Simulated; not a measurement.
# Zr: stress in a strained cell

Zr is deformed so: equal xx and yy strain of +2 %. What stress and forces result, by LAPW, PAW and all-electron datasets made for the crystal?

Program: an electronic-structure code. Level of theory: DFT LDA, scalar-relativistic. These are calculated values, not measurements.

## Step 1: The structure to begin with

Symmetry: P6_3/mmc, No. 194, hexagonal system. Conventional cell: a = 3.232 Å, b = 3.232 Å, c = 5.147 Å, α = 90.00°, β = 90.00°, γ = 120.00°. Around Zr (site symmetry -6m2) lie 12 Zr at 3.18 to 3.23 Å.

Coordinates:

```
Zr
1.0
     3.23200    0.00000    0.00000
    -1.61600    2.79899    0.00000
     0.00000    0.00000    5.14700
Zr
2
Direct
  0.33333 0.66667 0.25000
  0.66667 0.33333 0.75000
```

Atoms are numbered in the order of the input: Zr1, Zr2.

## Step 2: The deformed structure

Space group P6_3/mmc before, P6_3/mmc after.

## Step 3: Full-potential LAPW

The input, input.yaml:

```yaml
crystal:
  lattice:
    - [3.296638187, 0.0, 0.0]
    - [-1.6483190934, 2.8549724169, 0.0]
    - [0.0, 0.0, 5.147]
  atoms:
    - { symbol: Zr, position: [0.3333333333, 0.6666666667, 0.25] }
    - { symbol: Zr, position: [0.6666666667, 0.3333333333, 0.75] }
kpoints:
  mp_grid: { grid: [13, 13, 7] }
  band_path:
    path:
      - [0.0, 0.0, 0.0]
      - [0.5, 0.0, 0.0]
      - [0.3333333333, 0.3333333333, 0.0]
      - [0.0, 0.0, 0.0]
      - [0.0, 0.0, 0.5]
      - [0.5, 0.0, 0.5]
      - [0.3333333333, 0.3333333333, 0.5]
      - [0.0, 0.0, 0.5]
      - [0.5, 0.0, 0.5]
    npoints: 5
scf:
  occupations: { method: fermi_dirac, width: 0.03 }
hamiltonian:
  xc: lda
  pseudopotentials: { kind: all_electron, lapw: { basis_error: 0.00025 } }
output:
  forces: true
  stress: true
  eigenvalues: true
```

Command:

```console
> dft run input.yaml --threads 1 --pin off --max-ram 3072MiB --backend cpu --events-out ev --progress --plain --runs-dir out
```

The log of the run (excerpt; [...] marks lines left out):

```text
LAPW: plane waves up to 7.201 Å⁻¹, error target 2.5e-4 eV per atom; small_component_spin mean_spin; Zr in spheres of 1.600 Å, 28 of its electrons in bands, Dirac shells []
[...]
Pseudopotentials: kind: all_electron
Pseudopotential: Zr, LAPW, valence charge 28, Koelling and Harmon's equation, gaussian nucleus
Functional definition: SPW92
[...]
Crystal: 2 atoms, lattice volume = 48.443 Å³
Basis set: ecut = 197.55572029993763 eV, 311 PW (Γ), exchange–correlation at level 2
Bands: 34, of which v1, the nominal top of the filled ones, is band 28 counted from 1 (27 counted from 0)
Symmetry: 24 space group operations
Space group: P63/mmc (ITA 194), of the structure as read, at distance tolerance 3.6e-5 Å
k-points: 84 of 1183
[...]
SCF iter   1: F=—  HF=-195641.779887 eV  |F-HF|=—  |Δ(HF+E_count)|=         —  Δρ=1.84e-2  dr2=1.59e-1  ethr=2.83e-4  ⟨swp⟩=2.7  Hψ=17816  notcnv=0
[...]
the basis was enlarged: its passes take 853.8 KiB over the memory plan, 1 of 1 planned eigensolver slots
[...]
SCF iter   8: F=-195641.584990 eV  HF=-195641.584990 eV  |F-HF|=1.58e-8  |Δ(HF+E_count)|=   9.55e-8  Δρ=1.13e-5  dr2=7.02e-8  ethr=1.14e-9  ⟨swp⟩=2.0  Hψ=8683  notcnv=0
[...]
NSCF: frozen V_eff on 41 k-points
SCF converged after 8 iterations
Free energy (F): -195641.584990 eV
[...]
E sigma→0 (E₀):  -195641.580911 eV
Entropy (-TS):   -0.008158 eV (-4.079 meV/atom)
Fermi energy:    14.837843 eV
[...]
--- Forces (eV/Å), atoms counted from 1 ---
  atom   1  Zr     0.00000000    -0.00000000     0.00000000
  atom   2  Zr    -0.00000000     0.00000000     0.00000000
[...]
--- Stress (GPa, compression-positive) ---
       -9.726163      -0.000000       0.000000
       -0.000000      -9.726163       0.000000
        0.000000       0.000000      -7.814277
  P = ⅓ Tr σ = -9.0889 GPa (-90.889 kbar)
--- Band table (eV; the first three rows and the last of 84) ---
[...]
```

Wall time 14 s (1 thread of Intel Xeon 6975P-C (Granite Rapids), shared host); peak memory 0.45 GiB.

This run gives: pressure -9.09 GPa; no gap.

## Step 4: Frozen-core PAW

The input, input.yaml:

```yaml
crystal:
  lattice:
    - [3.296638187, 0.0, 0.0]
    - [-1.6483190934, 2.8549724169, 0.0]
    - [0.0, 0.0, 5.147]
  atoms:
    - { symbol: Zr, position: [0.3333333333, 0.6666666667, 0.25] }
    - { symbol: Zr, position: [0.6666666667, 0.3333333333, 0.75] }
kpoints:
  mp_grid: { grid: [13, 13, 7] }
scf:
  occupations: { method: fermi_dirac, width: 0.03 }
hamiltonian:
  xc: lda
  pseudopotentials: { kind: paw }
output:
  forces: true
  stress: true
  eigenvalues: true
  efg: { contact_densities: true }
```

Command:

```console
> dft run input.yaml --threads 1 --pin off --max-ram 3072MiB --backend cpu --events-out ev --progress --plain --runs-dir out
```

The log of the run (excerpt; [...] marks lines left out):

```text
Zr: output.efg is read without spin–orbit coupling, which moves field gradients at and beside such atoms by some per cent and up to a factor of two; PAW files take it under magnetization.noncollinear and magnetization.spin_orbit
[...]
Pseudopotentials: kind: paw
Pseudopotential: Zr, paw, valence charge 12, recommended cutoff 420 eV (normal)
Functional definition: SPW92
[...]
Crystal: 2 atoms, lattice volume = 48.443 Å³
Basis set: ecut = 420 eV, 965 PW (Γ)
Bands: 16, of which v1, the nominal top of the filled ones, is band 12 counted from 1 (11 counted from 0)
Symmetry: 24 space group operations
Space group: P63/mmc (ITA 194), of the structure as read, at distance tolerance 3.6e-5 Å
k-points: 84 of 1183
[...]
SCF iter   1: F=—  HF=-8154.774533 eV  |F-HF|=—  |Δ(HF+E_count)|=         —  Δρ=5.78e-3  dr2=6.61e-3  ethr=1.77e-3  ⟨swp⟩=4.8  Hψ=5760  notcnv=0
[...]
  atom   1  Zr    -0.00000000    -0.00000000     0.00000000
  atom   2  Zr     0.00000000     0.00000000     0.00000000
[...]
--- Stress (GPa, compression-positive) ---
       -9.746282       0.000000       0.000000
        0.000000      -9.746282       0.000000
        0.000000       0.000000      -7.833369
  P = ⅓ Tr σ = -9.1086 GPa (-91.086 kbar)
--- PAW observables at the nuclei: V_zz in 10²¹ V/m², potentials from the cell's mean, atoms counted from 1 ---
  atom   1  Zr V_zz =    +4.628398   η = 0.0000   by run symmetry: allowed
            electrostatic potential = -5927.640656 V   contact ρ = 488392.218075 e/Å³
  atom   2  Zr V_zz =    +4.628398   η = 0.0000   by run symmetry: allowed
            electrostatic potential = -5927.640656 V   contact ρ = 488392.218075 e/Å³
--- Band table (eV; the first three rows and the last of 84) ---
  k-point 0: bands = ["-35.6795", "-35.5362", "-14.2095", "-13.4310", "-13.4310", "-13.2895", "-13.2895", "-13.2750", "7.5321", "10.1838", "13.8948", "13.8948", "14.2326", "14.3645", "14.5909", "14.5909"]
[...]
```

It took 2.1 s on 1 thread of Intel Xeon 6975P-C (Granite Rapids), shared host; peak memory 0.42 GiB.

This run gives: pressure -9.11 GPa; no gap; Vzz Zr1 4.63 (η = 0.00) (10²¹ V/m²).

## Step 5: All-electron PAW on datasets made for the crystal

Edit input.yaml of step 4 so:

```diff
@@ -14,3 +14,3 @@
   xc: lda
-  pseudopotentials: { kind: paw }
+  pseudopotentials: { kind: all_electron, datasets: crystal }
 output:
```

Command:

```console
> dft run input.yaml --threads 1 --pin off --max-ram 3072MiB --backend cpu --events-out ev --progress --plain --runs-dir out
```

The log of the run (excerpt; [...] marks lines left out):

```text
[...]
band count auto-derived: 21 (N_el = 24.0; filled up to band 12; 16 by the electrons, moments and atoms)
Zr: output.efg is read without spin–orbit coupling, which moves field gradients at and beside such atoms by some per cent and up to a factor of two; PAW files take it under magnetization.noncollinear and magnetization.spin_orbit
[...]
Pseudopotentials: kind: all_electron
Pseudopotential: Zr, paw, valence charge 12, recommended cutoff 220 eV (normal), Koelling and Harmon's equation, gaussian nucleus
Functional definition: SPW92
[...]
Crystal: 2 atoms, lattice volume = 48.443 Å³
Basis set: ecut = 220 eV, 337 PW (Γ)
Bands: 21, of which v1, the nominal top of the filled ones, is band 12 counted from 1 (11 counted from 0)
Symmetry: 24 space group operations
Space group: P63/mmc (ITA 194), of the structure as read, at distance tolerance 3.6e-5 Å
k-points: 84 of 1183
[...]
  atom   1  Zr     0.00000000    -0.00000000     0.00000000
  atom   2  Zr    -0.00000000     0.00000000     0.00000000
[...]
--- Stress (GPa, compression-positive) ---
       -9.726835      -0.000000       0.000000
        0.000000      -9.726835       0.000000
        0.000000       0.000000      -7.814904
  P = ⅓ Tr σ = -9.0895 GPa (-90.895 kbar)
--- PAW observables at the nuclei: V_zz in 10²¹ V/m², potentials from the cell's mean, atoms counted from 1 ---
  atom   1  Zr V_zz =    +4.653912   η = 0.0000   by run symmetry: allowed
            electrostatic potential = -5923.568593 V   contact ρ = 488449.152748 e/Å³
  atom   2  Zr V_zz =    +4.653912   η = 0.0000   by run symmetry: allowed
            electrostatic potential = -5923.568593 V   contact ρ = 488449.152748 e/Å³
--- Band table (eV; the first three rows and the last of 84) ---
  k-point 0: bands = ["-33.9693", "-33.8258", "-12.5012", "-11.7228", "-11.7228", "-11.5812", "-11.5812", "-11.5656", "9.2342", "11.8858", "15.5967", "15.5967", "15.9350", "16.0677", "16.2930", "16.2930", "16.6897", "16.6897", "19.0065"]
[...]
```

It took 5 s on 1 thread of Intel Xeon 6975P-C (Granite Rapids), shared host; peak memory 0.43 GiB.

This run gives: pressure -9.09 GPa; no gap; Vzz Zr1 4.65 (η = 0.00) (10²¹ V/m²).

## Step 6: Side by side

Stress (GPa, compression positive):

```tsv
method	xx	yy	zz	yz	xz	xy
LAPW	-9.73	-9.73	-7.81	0.00	0.00	0.00
PAW	-9.75	-9.75	-7.83	0.00	0.00	0.00
crystal datasets	-9.73	-9.73	-7.81	0.00	0.00	0.00
```

| method | pressure (GPa) | Vzz Zr1 (10²¹ V/m²) | SCF cycles, all passes |
| --- | --- | --- | --- |
| LAPW | -9.09 | – | 8 |
| PAW | -9.11 | 4.63 | 6 |
| crystal datasets | -9.09 | 4.65 | 7 |

## Step 7: What came out

```
                                 quantity                                              value
                                 pressure  LAPW -9.09, PAW -9.11, crystal datasets -9.09 GPa
largest shear or deviatoric stress (LAPW)                                           1.27 GPa
```

In words: The largest part of the stress beyond the pressure is 1.27 GPa in size, in the zz component; the atoms are carried along and not relaxed. No run of the undeformed cell stands beside it, so the pressure holds what the given cell had before the change. PAW: stress within 0.02 GPa of LAPW. Crystal datasets: stress within 0.01 GPa of LAPW.
